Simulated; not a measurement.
# Bi: response to strain

Aim: deform Bi (equal xx and yy strain of +2 %) and compute stress, forces and field gradients with LAPW, PAW and all-electron datasets made for the crystal.

Program: an electronic-structure code. Level of theory: DFT PBE, scalar-relativistic. These are calculated values, not measurements.

## 1. The starting structure

Symmetry: C2/m, No. 12, monoclinic system. The conventional cell has a = 6.673 Å, b = 6.111 Å, c = 3.300 Å, α = 90.00°, β = 110.41°, γ = 90.00°. Around Bi (site symmetry m) lie 6 Bi at 3.15 to 3.31 Å.

As a file:

```
Bi
1.0
     3.33628   -3.05540    0.00000
     3.33628    3.05540    0.00000
    -1.15098    0.00000    3.09291
Bi
2
Direct
  0.25180 0.25180 0.14900
  0.74820 0.74820 0.85100
```

Atoms are numbered in the order of the input: Bi1, Bi2.

## 2. After the deformation

Space group C2/m before, C2/m after.

## 3. All-electron LAPW

input.yaml reads:

```yaml
crystal:
  lattice:
    - [3.4030056, -3.116508, 0.0]
    - [3.4030056, 3.116508, 0.0]
    - [-1.1739996, 0.0, 3.09291]
  atoms:
    - { symbol: Bi, position: [0.2518, 0.2518, 0.149] }
    - { symbol: Bi, position: [0.7482, 0.7482, 0.851] }
kpoints:
  mp_grid: { grid: [8, 8, 11] }
  band_path:
    path:
      - [0.0, 0.0, 0.0]
      - [-0.4898873068, 0.4898873068, 0.0]
      - [-0.5101126932, -0.4898873068, 0.0]
      - [-0.5, -0.5, 0.0]
      - [0.0, 0.0, 0.0]
      - [-0.5, -0.5, 0.5]
      - [-0.6852494149, -0.3147505851, 0.5]
      - [-0.3147505851, 0.3147505851, 0.5]
      - [0.0, 0.0, 0.5]
    npoints: 5
scf:
  occupations: { method: fermi_dirac, width: 0.05 }
hamiltonian:
  xc: pbe
  pseudopotentials: { kind: all_electron, lapw: { basis_error: 0.00025 } }
output:
  forces: true
  stress: true
  eigenvalues: true
```

Command:

```
> dft run input.yaml --threads 1 --pin off --max-ram 3072MiB --backend cpu --events-out ev --progress --plain --runs-dir out
```

Output, shortened:

```text
LAPW: plane waves up to 7.608 Å⁻¹, error target 2.5e-4 eV per atom; small_component_spin mean_spin; Bi in spheres of 1.606 Å, 37 of its electrons in bands, Dirac shells []
[...]
Pseudopotentials: kind: all_electron
Pseudopotential: Bi, LAPW, valence charge 37, Koelling and Harmon's equation, gaussian nucleus
Functional definition: PBE
[...]
Crystal: 2 atoms, lattice volume = 65.604 Å³
Basis set: ecut = 220.5216593915 eV, 477 PW (Γ), exchange–correlation at level 2
Bands: 45, of which v1, the nominal top of the filled ones, is band 37 counted from 1 (36 counted from 0)
Symmetry: 4 space group operations
Space group: C2/m (ITA 12), of the structure as read, at distance tolerance 4.0e-5 Å
k-points: 201 of 704
[...]
SCF iter   1: F=—  HF=-1171411.844782 eV  |F-HF|=—  |Δ(HF+E_count)|=         —  Δρ=6.59e-3  dr2=2.17e-2  ethr=2.91e-5  ⟨swp⟩=3.1  Hψ=57342  notcnv=0
[...]
SCF iter   7: F=-1171411.843374 eV  HF=-1171411.843374 eV  |F-HF|=7.92e-9  |Δ(HF+E_count)|=   1.08e-7  Δρ=2.73e-6  dr2=8.61e-9  ethr=5.84e-11  ⟨swp⟩=3.0  Hψ=27371  notcnv=0
[...]
NSCF: frozen V_eff on 41 k-points
SCF converged after 7 iterations
Free energy (F): -1171411.843374 eV
[...]
E sigma→0 (E₀):  -1171411.838647 eV
Entropy (-TS):   -0.009454 eV (-4.727 meV/atom)
Fermi energy:    14.680566 eV
[...]
--- Forces (eV/Å), atoms counted from 1 ---
  atom   1  Bi    -0.07683860    -0.00000000    -0.08171137
  atom   2  Bi     0.07683860     0.00000000     0.08171137
[...]
--- Stress (GPa, compression-positive) ---
        2.010143       0.000000      -0.589408
        0.000000       0.631386      -0.000000
       -0.589408      -0.000000       2.528717
  P = ⅓ Tr σ = 1.7234 GPa (17.234 kbar)
--- Band table (eV; the first three rows and the last of 201) ---
[...]
```

Wall time 91 s (1 thread of Arm Neoverse V2, shared host); peak memory 0.89 GiB.

Result: pressure 1.72 GPa; no gap; largest force 0.112 eV/Å.

## 4. PAW with frozen cores

input.yaml reads:

```yaml
crystal:
  lattice:
    - [3.4030056, -3.116508, 0.0]
    - [3.4030056, 3.116508, 0.0]
    - [-1.1739996, 0.0, 3.09291]
  atoms:
    - { symbol: Bi, position: [0.2518, 0.2518, 0.149] }
    - { symbol: Bi, position: [0.7482, 0.7482, 0.851] }
kpoints:
  mp_grid: { grid: [8, 8, 11] }
scf:
  occupations: { method: fermi_dirac, width: 0.05 }
hamiltonian:
  xc: pbe
  pseudopotentials: { kind: paw }
output:
  forces: true
  stress: true
  eigenvalues: true
  efg: { contact_densities: true }
```

Command:

```
> dft run input.yaml --threads 1 --pin off --max-ram 3072MiB --backend cpu --events-out ev --progress --plain --runs-dir out
```

Output, shortened:

```text
Bi: output.efg is read without spin–orbit coupling, which moves field gradients at and beside such atoms by some per cent and up to a factor of two; PAW files take it under magnetization.noncollinear and magnetization.spin_orbit
[...]
Pseudopotentials: kind: paw
Pseudopotential: Bi, paw, valence charge 15, recommended cutoff 420 eV (normal)
[... 1 set-up line as earlier in the session ...]
[...]
Crystal: 2 atoms, lattice volume = 65.604 Å³
Basis set: ecut = 420 eV, 1293 PW (Γ), exchange–correlation on 64×64×48 points (8 copies of the dense FFT grid, shifted against one another)
Bands: 19, of which v1, the nominal top of the filled ones, is band 15 counted from 1 (14 counted from 0)
[... 2 set-up lines as earlier in the session ...]
k-points: 201 of 704
[...]
  atom   1  Bi    -0.07696307    -0.00000000    -0.08194175
  atom   2  Bi     0.07696307     0.00000000     0.08194175
[...]
--- Stress (GPa, compression-positive) ---
        1.993646       0.000000      -0.590813
        0.000000       0.617255      -0.000000
       -0.590813      -0.000000       2.511174
  P = ⅓ Tr σ = 1.7074 GPa (17.074 kbar)
--- PAW observables at the nuclei: V_zz in 10²¹ V/m², potentials from the cell's mean, atoms counted from 1 ---
  atom   1  Bi V_zz =   -11.289541   η = 0.0487   by run symmetry: allowed
            electrostatic potential = -17832.021908 V   contact ρ = 17906399.054868 e/Å³
  atom   2  Bi V_zz =   -11.289541   η = 0.0487   by run symmetry: allowed
            electrostatic potential = -17832.021908 V   contact ρ = 17906399.054868 e/Å³
--- Band table (eV; the first three rows and the last of 201) ---
  k-point 0: bands = ["-12.1843", "-12.1562", "-12.1168", "-12.0807", "-11.9856", "-11.9541", "-11.9427", "-11.9362", "-11.9033", "-11.8087", "-2.4802", "1.6771", "7.6831", "7.8533", "13.5406", "14.1066", "14.5032", "15.0445", "15.4093"]
[...]
```

Wall time 12 s (1 thread of Arm Neoverse V2, shared host); peak memory 0.51 GiB.

Result: pressure 1.71 GPa; no gap; largest force 0.112 eV/Å; Vzz Bi1 -11.29 (η = 0.05) (10²¹ V/m²).

## 5. All-electron PAW on datasets made for the crystal

input.yaml: that of step 4 with these lines changed.

```diff
@@ -14,3 +14,3 @@
   xc: pbe
-  pseudopotentials: { kind: paw }
+  pseudopotentials: { kind: all_electron, datasets: crystal }
 output:
```

Command:

```
> dft run input.yaml --threads 1 --pin off --max-ram 3072MiB --backend cpu --events-out ev --progress --plain --runs-dir out
```

Output, shortened:

```text
[...]
Bi: output.efg is read without spin–orbit coupling, which moves field gradients at and beside such atoms by some per cent and up to a factor of two; PAW files take it under magnetization.noncollinear and magnetization.spin_orbit
[...]
[... 1 set-up line as earlier in the session ...]
Pseudopotential: Bi, paw, valence charge 15, recommended cutoff 260 eV (normal), Koelling and Harmon's equation, gaussian nucleus
[... 1 set-up line as earlier in the session ...]
[...]
Crystal: 2 atoms, lattice volume = 65.604 Å³
Basis set: ecut = 260 eV, 623 PW (Γ), exchange–correlation on 50×50×36 points (8 copies of the dense FFT grid, shifted against one another)
Bands: 19, of which v1, the nominal top of the filled ones, is band 15 counted from 1 (14 counted from 0)
[... 2 set-up lines as earlier in the session ...]
k-points: 201 of 704
[...]
  atom   1  Bi    -0.07690989    -0.00000000    -0.08173675
  atom   2  Bi     0.07690989     0.00000000     0.08173675
[...]
--- Stress (GPa, compression-positive) ---
        2.010063       0.000000      -0.589298
        0.000000       0.631196      -0.000000
       -0.589298      -0.000000       2.528985
  P = ⅓ Tr σ = 1.7234 GPa (17.234 kbar)
--- PAW observables at the nuclei: V_zz in 10²¹ V/m², potentials from the cell's mean, atoms counted from 1 ---
  atom   1  Bi V_zz =   -11.332983   η = 0.0496   by run symmetry: allowed
            electrostatic potential = -17831.952434 V   contact ρ = 17893901.489899 e/Å³
  atom   2  Bi V_zz =   -11.332983   η = 0.0496   by run symmetry: allowed
            electrostatic potential = -17831.952434 V   contact ρ = 17893901.489899 e/Å³
--- Band table (eV; the first three rows and the last of 201) ---
  k-point 0: bands = ["-8.2792", "-8.2492", "-8.2099", "-8.1752", "-8.0782", "-8.0488", "-8.0354", "-8.0309", "-7.9980", "-7.9037", "1.4278", "5.5854", "11.5913", "11.7605", "17.4498", "18.0136", "18.4110"]
[...]
```

Wall time 19 s (1 thread of Arm Neoverse V2, shared host); peak memory 0.64 GiB.

Result: pressure 1.72 GPa; no gap; largest force 0.112 eV/Å; Vzz Bi1 -11.33 (η = 0.05) (10²¹ V/m²).

## 6. Side by side

Stress (GPa, compression positive):

```csv
method,xx,yy,zz,yz,xz,xy
LAPW,2.01,0.63,2.53,0.00,-0.59,0.00
PAW,1.99,0.62,2.51,0.00,-0.59,0.00
crystal datasets,2.01,0.63,2.53,0.00,-0.59,0.00
```

Forces (eV/Å):

```
atom  LAPW x  LAPW y  LAPW z   PAW x  PAW y   PAW z  crystal datasets x  crystal datasets y  crystal datasets z
 Bi1  -0.077   0.000  -0.082  -0.077  0.000  -0.082              -0.077               0.000              -0.082
 Bi2   0.077   0.000   0.082   0.077  0.000   0.082               0.077               0.000               0.082
```

| method | pressure (GPa) | largest force (eV/Å) | Vzz Bi1 (10²¹ V/m²) | SCF cycles, all passes |
| --- | --- | --- | --- | --- |
| LAPW | 1.72 | 0.112 | – | 7 |
| PAW | 1.71 | 0.112 | -11.29 | 7 |
| crystal datasets | 1.72 | 0.112 | -11.33 | 8 |

## 7. Results

```
                                 quantity                                           value
                                 pressure  LAPW 1.72, PAW 1.71, crystal datasets 1.72 GPa
largest shear or deviatoric stress (LAPW)                                        1.09 GPa
```

**Reading.** The largest part of the stress beyond the pressure is 1.09 GPa in size, in the yy component; the atoms are carried along and not relaxed. No run of the undeformed cell stands beside it, so the pressure holds what the given cell had before the change. PAW: stress within 0.02 GPa of LAPW, forces within 1 meV/Å. Crystal datasets: stress within 0.01 GPa of LAPW, forces within 1 meV/Å. Spin-orbit coupling is left out, though the cell holds Bi; in elements this heavy it can shift bands and gaps by tenths of an eV.
